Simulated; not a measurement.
# 216-atom supercell of zincblende GaP

What do PBEsol, HSE06 and r²SCAN give for the perfect crystal in this cell, and at what cost?

Method: density functional theory, PAW datasets, plane waves.

**What was measured.**

“Stacking defects in GaP nanowires: Electronic structure and optical properties”, 2018, arxiv:1810.01194 quotes, for a bulk crystal of Ga108P108 at 10 K: band gap 2.34 eV (indirect).

The results are compared with them further down.

## (1) Starting point

216 atoms (108 Ga, 108 P); a = 16.315 Å, b = 16.315 Å, c = 16.315 Å, α = 90.00°, β = 90.00°, γ = 90.00°.

The runs, in order: (2) PBEsol single point at the Γ point alone, on 1 × NVIDIA GB200 with 8 threads of Arm Neoverse-V2; (3) HSE06 single point at the Γ point alone, on 1 × NVIDIA GB200 with 8 threads of Arm Neoverse-V2; (4) r²SCAN single point at the Γ point alone, on 1 × NVIDIA GB200 with 8 threads of Arm Neoverse-V2.

## (2) PBEsol on the given atoms

in.yaml reads:

```yaml
crystal:
  lattice:
    - [16.315463, 0.000000, 0.000000]
    - [0.000000, 16.315463, 0.000000]
    - [0.000000, 0.000000, 16.315463]
  atoms:
    - { symbol: Ga, position: [0.000000, 0.000000, 0.000000] }
    - { symbol: Ga, position: [0.000000, 0.000000, 0.333333] }
    - { symbol: Ga, position: [0.000000, 0.000000, 0.666667] }
    - { symbol: Ga, position: [0.000000, 0.333333, 0.000000] }
    - { symbol: Ga, position: [0.000000, 0.333333, 0.333333] }
    - { symbol: Ga, position: [0.000000, 0.333333, 0.666667] }
    - { symbol: Ga, position: [0.000000, 0.666667, 0.000000] }
    - { symbol: Ga, position: [0.000000, 0.666667, 0.333333] }
    - { symbol: Ga, position: [0.000000, 0.666667, 0.666667] }
    - { symbol: Ga, position: [0.333333, 0.000000, 0.000000] }
    - { symbol: Ga, position: [0.333333, 0.000000, 0.333333] }
    - { symbol: Ga, position: [0.333333, 0.000000, 0.666667] }
    - { symbol: Ga, position: [0.333333, 0.333333, 0.000000] }
    - { symbol: Ga, position: [0.333333, 0.333333, 0.333333] }
    - { symbol: Ga, position: [0.333333, 0.333333, 0.666667] }
    - { symbol: Ga, position: [0.333333, 0.666667, 0.000000] }
    - { symbol: Ga, position: [0.333333, 0.666667, 0.333333] }
    - { symbol: Ga, position: [0.333333, 0.666667, 0.666667] }
    - { symbol: Ga, position: [0.666667, 0.000000, 0.000000] }
    - { symbol: Ga, position: [0.666667, 0.000000, 0.333333] }
    - { symbol: Ga, position: [0.666667, 0.000000, 0.666667] }
    - { symbol: Ga, position: [0.666667, 0.333333, 0.000000] }
    - { symbol: Ga, position: [0.666667, 0.333333, 0.333333] }
    - { symbol: Ga, position: [0.666667, 0.333333, 0.666667] }
    - { symbol: Ga, position: [0.666667, 0.666667, 0.000000] }
    - { symbol: Ga, position: [0.666667, 0.666667, 0.333333] }
    - { symbol: Ga, position: [0.666667, 0.666667, 0.666667] }
    - { symbol: Ga, position: [0.166667, 0.166667, 0.000000] }
    - { symbol: Ga, position: [0.166667, 0.166667, 0.333333] }
    - { symbol: Ga, position: [0.166667, 0.166667, 0.666667] }
    - { symbol: Ga, position: [0.166667, 0.500000, 0.000000] }
    - { symbol: Ga, position: [0.166667, 0.500000, 0.333333] }
    - { symbol: Ga, position: [0.166667, 0.500000, 0.666667] }
    - { symbol: Ga, position: [0.166667, 0.833333, 0.000000] }
    - { symbol: Ga, position: [0.166667, 0.833333, 0.333333] }
    - { symbol: Ga, position: [0.166667, 0.833333, 0.666667] }
    - { symbol: Ga, position: [0.500000, 0.166667, 0.000000] }
    - { symbol: Ga, position: [0.500000, 0.166667, 0.333333] }
    - { symbol: Ga, position: [0.500000, 0.166667, 0.666667] }
    - { symbol: Ga, position: [0.500000, 0.500000, 0.000000] }
    - { symbol: Ga, position: [0.500000, 0.500000, 0.333333] }
    - { symbol: Ga, position: [0.500000, 0.500000, 0.666667] }
    - { symbol: Ga, position: [0.500000, 0.833333, 0.000000] }
    - { symbol: Ga, position: [0.500000, 0.833333, 0.333333] }
    - { symbol: Ga, position: [0.500000, 0.833333, 0.666667] }
    - { symbol: Ga, position: [0.833333, 0.166667, 0.000000] }
    - { symbol: Ga, position: [0.833333, 0.166667, 0.333333] }
    - { symbol: Ga, position: [0.833333, 0.166667, 0.666667] }
    - { symbol: Ga, position: [0.833333, 0.500000, 0.000000] }
    - { symbol: Ga, position: [0.833333, 0.500000, 0.333333] }
    - { symbol: Ga, position: [0.833333, 0.500000, 0.666667] }
    - { symbol: Ga, position: [0.833333, 0.833333, 0.000000] }
    - { symbol: Ga, position: [0.833333, 0.833333, 0.333333] }
    - { symbol: Ga, position: [0.833333, 0.833333, 0.666667] }
    - { symbol: Ga, position: [0.166667, 0.000000, 0.166667] }
    - { symbol: Ga, position: [0.166667, 0.000000, 0.500000] }
    - { symbol: Ga, position: [0.166667, 0.000000, 0.833333] }
    - { symbol: Ga, position: [0.166667, 0.333333, 0.166667] }
    - { symbol: Ga, position: [0.166667, 0.333333, 0.500000] }
    - { symbol: Ga, position: [0.166667, 0.333333, 0.833333] }
    - { symbol: Ga, position: [0.166667, 0.666667, 0.166667] }
    - { symbol: Ga, position: [0.166667, 0.666667, 0.500000] }
    - { symbol: Ga, position: [0.166667, 0.666667, 0.833333] }
    - { symbol: Ga, position: [0.500000, 0.000000, 0.166667] }
    - { symbol: Ga, position: [0.500000, 0.000000, 0.500000] }
    - { symbol: Ga, position: [0.500000, 0.000000, 0.833333] }
    - { symbol: Ga, position: [0.500000, 0.333333, 0.166667] }
    - { symbol: Ga, position: [0.500000, 0.333333, 0.500000] }
    - { symbol: Ga, position: [0.500000, 0.333333, 0.833333] }
    - { symbol: Ga, position: [0.500000, 0.666667, 0.166667] }
    - { symbol: Ga, position: [0.500000, 0.666667, 0.500000] }
    - { symbol: Ga, position: [0.500000, 0.666667, 0.833333] }
    - { symbol: Ga, position: [0.833333, 0.000000, 0.166667] }
    - { symbol: Ga, position: [0.833333, 0.000000, 0.500000] }
    - { symbol: Ga, position: [0.833333, 0.000000, 0.833333] }
    - { symbol: Ga, position: [0.833333, 0.333333, 0.166667] }
    - { symbol: Ga, position: [0.833333, 0.333333, 0.500000] }
    - { symbol: Ga, position: [0.833333, 0.333333, 0.833333] }
    - { symbol: Ga, position: [0.833333, 0.666667, 0.166667] }
    - { symbol: Ga, position: [0.833333, 0.666667, 0.500000] }
    - { symbol: Ga, position: [0.833333, 0.666667, 0.833333] }
    - { symbol: Ga, position: [0.000000, 0.166667, 0.166667] }
    - { symbol: Ga, position: [0.000000, 0.166667, 0.500000] }
    - { symbol: Ga, position: [0.000000, 0.166667, 0.833333] }
    - { symbol: Ga, position: [0.000000, 0.500000, 0.166667] }
    - { symbol: Ga, position: [0.000000, 0.500000, 0.500000] }
    - { symbol: Ga, position: [0.000000, 0.500000, 0.833333] }
    - { symbol: Ga, position: [0.000000, 0.833333, 0.166667] }
    - { symbol: Ga, position: [0.000000, 0.833333, 0.500000] }
    - { symbol: Ga, position: [0.000000, 0.833333, 0.833333] }
    - { symbol: Ga, position: [0.333333, 0.166667, 0.166667] }
    - { symbol: Ga, position: [0.333333, 0.166667, 0.500000] }
    - { symbol: Ga, position: [0.333333, 0.166667, 0.833333] }
    - { symbol: Ga, position: [0.333333, 0.500000, 0.166667] }
    - { symbol: Ga, position: [0.333333, 0.500000, 0.500000] }
    - { symbol: Ga, position: [0.333333, 0.500000, 0.833333] }
    - { symbol: Ga, position: [0.333333, 0.833333, 0.166667] }
    - { symbol: Ga, position: [0.333333, 0.833333, 0.500000] }
    - { symbol: Ga, position: [0.333333, 0.833333, 0.833333] }
    - { symbol: Ga, position: [0.666667, 0.166667, 0.166667] }
    - { symbol: Ga, position: [0.666667, 0.166667, 0.500000] }
    - { symbol: Ga, position: [0.666667, 0.166667, 0.833333] }
    - { symbol: Ga, position: [0.666667, 0.500000, 0.166667] }
    - { symbol: Ga, position: [0.666667, 0.500000, 0.500000] }
    - { symbol: Ga, position: [0.666667, 0.500000, 0.833333] }
    - { symbol: Ga, position: [0.666667, 0.833333, 0.166667] }
    - { symbol: Ga, position: [0.666667, 0.833333, 0.500000] }
    - { symbol: Ga, position: [0.666667, 0.833333, 0.833333] }
    - { symbol: P, position: [0.083333, 0.083333, 0.083333] }
    - { symbol: P, position: [0.083333, 0.083333, 0.416667] }
    - { symbol: P, position: [0.083333, 0.083333, 0.750000] }
    - { symbol: P, position: [0.083333, 0.416667, 0.083333] }
    - { symbol: P, position: [0.083333, 0.416667, 0.416667] }
    - { symbol: P, position: [0.083333, 0.416667, 0.750000] }
    - { symbol: P, position: [0.083333, 0.750000, 0.083333] }
    - { symbol: P, position: [0.083333, 0.750000, 0.416667] }
    - { symbol: P, position: [0.083333, 0.750000, 0.750000] }
    - { symbol: P, position: [0.416667, 0.083333, 0.083333] }
    - { symbol: P, position: [0.416667, 0.083333, 0.416667] }
    - { symbol: P, position: [0.416667, 0.083333, 0.750000] }
    - { symbol: P, position: [0.416667, 0.416667, 0.083333] }
    - { symbol: P, position: [0.416667, 0.416667, 0.416667] }
    - { symbol: P, position: [0.416667, 0.416667, 0.750000] }
    - { symbol: P, position: [0.416667, 0.750000, 0.083333] }
    - { symbol: P, position: [0.416667, 0.750000, 0.416667] }
    - { symbol: P, position: [0.416667, 0.750000, 0.750000] }
    - { symbol: P, position: [0.750000, 0.083333, 0.083333] }
    - { symbol: P, position: [0.750000, 0.083333, 0.416667] }
    - { symbol: P, position: [0.750000, 0.083333, 0.750000] }
    - { symbol: P, position: [0.750000, 0.416667, 0.083333] }
    - { symbol: P, position: [0.750000, 0.416667, 0.416667] }
    - { symbol: P, position: [0.750000, 0.416667, 0.750000] }
    - { symbol: P, position: [0.750000, 0.750000, 0.083333] }
    - { symbol: P, position: [0.750000, 0.750000, 0.416667] }
    - { symbol: P, position: [0.750000, 0.750000, 0.750000] }
    - { symbol: P, position: [0.250000, 0.250000, 0.083333] }
    - { symbol: P, position: [0.250000, 0.250000, 0.416667] }
    - { symbol: P, position: [0.250000, 0.250000, 0.750000] }
    - { symbol: P, position: [0.250000, 0.583333, 0.083333] }
    - { symbol: P, position: [0.250000, 0.583333, 0.416667] }
    - { symbol: P, position: [0.250000, 0.583333, 0.750000] }
    - { symbol: P, position: [0.250000, 0.916667, 0.083333] }
    - { symbol: P, position: [0.250000, 0.916667, 0.416667] }
    - { symbol: P, position: [0.250000, 0.916667, 0.750000] }
    - { symbol: P, position: [0.583333, 0.250000, 0.083333] }
    - { symbol: P, position: [0.583333, 0.250000, 0.416667] }
    - { symbol: P, position: [0.583333, 0.250000, 0.750000] }
    - { symbol: P, position: [0.583333, 0.583333, 0.083333] }
    - { symbol: P, position: [0.583333, 0.583333, 0.416667] }
    - { symbol: P, position: [0.583333, 0.583333, 0.750000] }
    - { symbol: P, position: [0.583333, 0.916667, 0.083333] }
    - { symbol: P, position: [0.583333, 0.916667, 0.416667] }
    - { symbol: P, position: [0.583333, 0.916667, 0.750000] }
    - { symbol: P, position: [0.916667, 0.250000, 0.083333] }
    - { symbol: P, position: [0.916667, 0.250000, 0.416667] }
    - { symbol: P, position: [0.916667, 0.250000, 0.750000] }
    - { symbol: P, position: [0.916667, 0.583333, 0.083333] }
    - { symbol: P, position: [0.916667, 0.583333, 0.416667] }
    - { symbol: P, position: [0.916667, 0.583333, 0.750000] }
    - { symbol: P, position: [0.916667, 0.916667, 0.083333] }
    - { symbol: P, position: [0.916667, 0.916667, 0.416667] }
    - { symbol: P, position: [0.916667, 0.916667, 0.750000] }
    - { symbol: P, position: [0.250000, 0.083333, 0.250000] }
    - { symbol: P, position: [0.250000, 0.083333, 0.583333] }
    - { symbol: P, position: [0.250000, 0.083333, 0.916667] }
    - { symbol: P, position: [0.250000, 0.416667, 0.250000] }
    - { symbol: P, position: [0.250000, 0.416667, 0.583333] }
    - { symbol: P, position: [0.250000, 0.416667, 0.916667] }
    - { symbol: P, position: [0.250000, 0.750000, 0.250000] }
    - { symbol: P, position: [0.250000, 0.750000, 0.583333] }
    - { symbol: P, position: [0.250000, 0.750000, 0.916667] }
    - { symbol: P, position: [0.583333, 0.083333, 0.250000] }
    - { symbol: P, position: [0.583333, 0.083333, 0.583333] }
    - { symbol: P, position: [0.583333, 0.083333, 0.916667] }
    - { symbol: P, position: [0.583333, 0.416667, 0.250000] }
    - { symbol: P, position: [0.583333, 0.416667, 0.583333] }
    - { symbol: P, position: [0.583333, 0.416667, 0.916667] }
    - { symbol: P, position: [0.583333, 0.750000, 0.250000] }
    - { symbol: P, position: [0.583333, 0.750000, 0.583333] }
    - { symbol: P, position: [0.583333, 0.750000, 0.916667] }
    - { symbol: P, position: [0.916667, 0.083333, 0.250000] }
    - { symbol: P, position: [0.916667, 0.083333, 0.583333] }
    - { symbol: P, position: [0.916667, 0.083333, 0.916667] }
    - { symbol: P, position: [0.916667, 0.416667, 0.250000] }
    - { symbol: P, position: [0.916667, 0.416667, 0.583333] }
    - { symbol: P, position: [0.916667, 0.416667, 0.916667] }
    - { symbol: P, position: [0.916667, 0.750000, 0.250000] }
    - { symbol: P, position: [0.916667, 0.750000, 0.583333] }
    - { symbol: P, position: [0.916667, 0.750000, 0.916667] }
    - { symbol: P, position: [0.083333, 0.250000, 0.250000] }
    - { symbol: P, position: [0.083333, 0.250000, 0.583333] }
    - { symbol: P, position: [0.083333, 0.250000, 0.916667] }
    - { symbol: P, position: [0.083333, 0.583333, 0.250000] }
    - { symbol: P, position: [0.083333, 0.583333, 0.583333] }
    - { symbol: P, position: [0.083333, 0.583333, 0.916667] }
    - { symbol: P, position: [0.083333, 0.916667, 0.250000] }
    - { symbol: P, position: [0.083333, 0.916667, 0.583333] }
    - { symbol: P, position: [0.083333, 0.916667, 0.916667] }
    - { symbol: P, position: [0.416667, 0.250000, 0.250000] }
    - { symbol: P, position: [0.416667, 0.250000, 0.583333] }
    - { symbol: P, position: [0.416667, 0.250000, 0.916667] }
    - { symbol: P, position: [0.416667, 0.583333, 0.250000] }
    - { symbol: P, position: [0.416667, 0.583333, 0.583333] }
    - { symbol: P, position: [0.416667, 0.583333, 0.916667] }
    - { symbol: P, position: [0.416667, 0.916667, 0.250000] }
    - { symbol: P, position: [0.416667, 0.916667, 0.583333] }
    - { symbol: P, position: [0.416667, 0.916667, 0.916667] }
    - { symbol: P, position: [0.750000, 0.250000, 0.250000] }
    - { symbol: P, position: [0.750000, 0.250000, 0.583333] }
    - { symbol: P, position: [0.750000, 0.250000, 0.916667] }
    - { symbol: P, position: [0.750000, 0.583333, 0.250000] }
    - { symbol: P, position: [0.750000, 0.583333, 0.583333] }
    - { symbol: P, position: [0.750000, 0.583333, 0.916667] }
    - { symbol: P, position: [0.750000, 0.916667, 0.250000] }
    - { symbol: P, position: [0.750000, 0.916667, 0.583333] }
    - { symbol: P, position: [0.750000, 0.916667, 0.916667] }
kpoints:
  mp_grid: { grid: [1, 1, 1] }
hamiltonian:
  xc: pbesol
scf:
  occupations: { method: fermi_dirac, width: 0.01 }
output:
  forces: true
  eigenvalues: true
  stress: true
  populations: true
  eigenstates: { kpoints: [[0, 0, 0]], e_range: [-6.0, 6.0], localisation: true }
```

Launch:

```
dft run in.yaml --threads 8 --pin off --max-ram 118750MiB --runs-dir r --events-out ev --progress --plain --backend cuda --devices 0, --max-vram 170GiB
```

The log of this run was not kept. Its report gave:

```
                   item            value
            plane waves            84823
               k points                1
                  bands             1188
              electrons             1944
         SCF iterations                8
       free energy (eV)     -484275.9425
E at zero smearing (eV)     -484275.9425
      Fermi energy (eV)            7.835
   largest force (eV/Å)  0.000 on atom 1
         pressure (GPa)             0.03
```

Wall time 12 s (1 × NVIDIA GB200 with 8 threads of Arm Neoverse-V2, shared host); peak host memory 4.9 GiB.

Spacing of the frontier levels at the Γ point alone: 1.49 eV (7.087 to 8.582 eV).

The states next to the gap (eigenstates.tsv), from the top filled level:

```
level (eV)  spin  filling  atoms sharing it  main element  its share  largest atom
      0.00  both     2.00             168.0             P       0.77             –
      0.00  both     2.00             168.0             P       0.77             –
      0.00  both     2.00             168.0             P       0.77             –
      1.49  both     0.00             204.7            Ga       0.61             –
      1.49  both     0.00             205.1            Ga       0.61             –
      1.49  both     0.00             205.1            Ga       0.61             –
      1.63  both     0.00             201.2            Ga       0.53             –
      1.63  both     0.00             201.8            Ga       0.53             –
```

## (3) HSE06 single point

Changes to in.yaml since step 2:

```diff
@@ -225,3 +225,3 @@
 hamiltonian:
-  xc: pbesol
+  xc: hse06
 scf:
@@ -231,3 +231,2 @@
   eigenvalues: true
-  stress: true
   populations: true
```

Launch:

```
dft run in.yaml --threads 8 --pin off --max-ram 118750MiB --runs-dir r --events-out ev --progress --plain --backend cuda --devices 0, --max-vram 170GiB
```

Only the run's report was kept, not its log:

```
                   item            value
            plane waves            84823
               k points                1
                  bands             1188
              electrons             1944
         SCF iterations               20
   outer exchange loops                3
       free energy (eV)     -490384.2738
E at zero smearing (eV)     -490384.2738
      Fermi energy (eV)            7.874
   largest force (eV/Å)  0.000 on atom 1
```

It took 8.8 min on 1 × NVIDIA GB200 with 8 threads of Arm Neoverse-V2, shared host; peak host memory 25 GiB.

At the Γ point alone the filled levels end at 6.736 eV and the empty ones begin at 9.012 eV, a spacing of 2.28 eV.

The states next to the gap (eigenstates.tsv), from the top filled level:

```
level (eV)  spin  filling  atoms sharing it  main element  its share  largest atom
      0.00  both     2.00             169.0             P       0.76             –
      0.00  both     2.00             169.0             P       0.76             –
      0.00  both     2.00             169.0             P       0.76             –
      2.28  both     0.00             204.6            Ga       0.61             –
      2.28  both     0.00             204.9            Ga       0.61             –
      2.28  both     0.00             205.2            Ga       0.61             –
      2.46  both     0.00             207.6            Ga       0.54             –
      2.46  both     0.00             207.6            Ga       0.54             –
```

## (4) r²SCAN on the same atoms

Changes to in.yaml since step 3:

```diff
@@ -225,3 +225,3 @@
 hamiltonian:
-  xc: hse06
+  xc: r2scan
 scf:
```

Launch:

```
dft run in.yaml --threads 8 --pin off --max-ram 118750MiB --runs-dir r --events-out ev --progress --plain --backend cuda --devices 0, --max-vram 170GiB
```

The log of this run was not kept. Its report gave:

```
                   item            value
            plane waves           110195
               k points                1
                  bands             1188
              electrons             1944
         SCF iterations                8
       free energy (eV)     -491450.4842
E at zero smearing (eV)     -491450.4842
      Fermi energy (eV)            7.936
   largest force (eV/Å)  0.000 on atom 1
```

Wall time 16 s (1 × NVIDIA GB200 with 8 threads of Arm Neoverse-V2, shared host); peak host memory 9.6 GiB.

Top filled level 6.991 eV, lowest empty level 8.881 eV: 1.89 eV apart at the Γ point alone.

Frontier states and how far they spread:

```
level (eV)  spin  filling  atoms sharing it  main element  its share  largest atom
      0.00  both     2.00             168.6             P       0.77             –
      0.00  both     2.00             168.6             P       0.77             –
      0.00  both     2.00             168.6             P       0.77             –
      1.89  both     0.00             204.8            Ga       0.61             –
      1.89  both     0.00             204.9            Ga       0.61             –
      1.89  both     0.00             205.5            Ga       0.61             –
      2.00  both     0.00             202.2            Ga       0.53             –
      2.00  both     0.00             202.9            Ga       0.53             –
```

## (5) What came out

| level | time | top filled to lowest empty (eV) | energy (eV/atom) | pressure (GPa) |
| --- | --- | --- | --- | --- |
| PBEsol | 12 s (GPU) | 1.49 | -2242.0183 | 0.03 |
| HSE06 | 8.8 min (GPU) | 2.28 | -2270.2976 | - |
| r²SCAN | 16 s (GPU) | 1.89 | -2275.2337 | - |

**What this shows.** At the same k points, PBEsol gives a spacing 0.78 eV smaller and r²SCAN gives a spacing 0.39 eV smaller than the 2.28 eV of HSE06. A measured gap of Ga108P108 is 2.34 eV (indirect; 10 K; quoted in “Stacking defects in GaP nanowires: Electronic structure and optical properties”, 2018, arxiv:1810.01194); the PBEsol 1.49 eV misses it by -36.1 %. Other levels miss it by -3 % (HSE06), -19 % (r²SCAN). The calculated gaps hold no lattice vibrations or excitons. Exact exchange costs time: HSE06 ran about 46 times as long as PBEsol on the same kind of device. With one k point the spacing samples only the states that fold onto it, so it can exceed the gap over the zone.
